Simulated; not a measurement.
ZrNbCN: the effect of functional

ZrNbCN:

```
CELL_PARAMETERS angstrom
1.61401 0.93185 5.30241
-1.61401 0.93185 5.30241
0.00000 -1.86370 5.30241
ATOMIC_POSITIONS crystal
Nb 0.25322 0.25322 0.25322
Zr 0.74765 0.74765 0.74765
N 0.50240 0.50240 0.50240
C 0.99672 0.99672 0.99672
```

The cell comes from a database or a generator and needn't be the stable form of this composition.

Alike in all runs:

```yaml
Program: an electronic-structure code
Task: projected density of states
Potentials_or_basis: built-in PAW
k_mesh: 6 × 6 × 6
Occupations: fermi-dirac, width 0.05 eV
Spin: no spin polarisation
```

```tsv
functional	cutoff	pressure (GPa)	largest force (eV/Å)
LDA	420 eV (not typed: the program's choice for these potentials)	-15.5	0.21
PBEsol	420 eV (not typed: the program's choice for these potentials)	-10.8	0.20
r2SCAN	500 eV (not typed: the program's choice for these potentials)	-5.1	0.06
HSE06	420 eV (not typed: the program's choice for these potentials)	-10.0	0.04
PBE0	420 eV (not typed: the program's choice for these potentials)	-10.0	0.05
r2SCAN0	500 eV (not typed: the program's choice for these potentials)	?	?
```

Task: What does the run with functional r2SCAN0 give?

Result: Pressure -10.1 GPa; largest force 0.08 eV/Å.

Caveats: all runs use coarse meshes; the PAW data sets come from PBE, with cores solved anew for the run's functional, which leaves a small shift of forces and pressure; the density of states is complete only up to the lowest level of the last band computed; the thresholds are loose for stress (some runs).

Run times: 6 timed runs behind this (inputs of 4 atoms) needed 6.6 s to 2.2 min of wall time each (median 38 s), on 2 threads of Arm Neoverse V2. Launch command: `dft run input.yaml --threads 2 --pin off --max-ram 5632MiB --backend cpu --events-out ev --progress --plain --runs-dir out`. The hosts were shared with other jobs. The program was a development build.
